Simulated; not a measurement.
**RuRh: the effect of functional**

The system is RuRh.

```xyz
2
Lattice="2.7274 0.0000 0.0000 -1.3637 2.3620 0.0000 0.0000 0.0000 4.3268" Properties=species:S:1:pos:R:3 pbc="T T T"
Rh    1.3637    0.7873    0.0000
Ru    0.0000    0.0000    2.1634
```

The cell comes from a database or a generator and needn't be the stable form of this composition.

The cell isn't the ideal one: volume scaled by 1.02.

Alike in all runs:

```yaml
Program: an electronic-structure code
Task: single point
Potentials_or_basis: built-in PAW
k_mesh: 11 × 11 × 6
Occupations: fermi-dirac, width 0.05 eV
Spin: no spin polarisation
```

One run gave: pressure -11.4 GPa. Which functional did it use?
A. LDA
B. PBEsol
C. r2SCAN

B.

```tsv
functional	cutoff	pressure (GPa)
LDA	420 eV (not typed: the program's choice for these potentials)	-17.2
PBEsol	420 eV (not typed: the program's choice for these potentials)	-11.4
r2SCAN	500 eV (not typed: the program's choice for these potentials)	-7.3
```

Caveats: the PAW data sets come from PBE, with cores solved anew for the run's functional, which leaves a small shift of forces and pressure.

Runs at the PBE level aren't shown here.

Wall-clock times with 2 atoms in the input: LDA single point, 2.6 s; PBEsol single point, 3.6 s; r2SCAN single point, 8.9 s. They ran on one thread of Intel Xeon at 2.3 GHz. The times give a sense of scale, and aren't a controlled comparison. The hosts were shared with other jobs. The program was a development build.
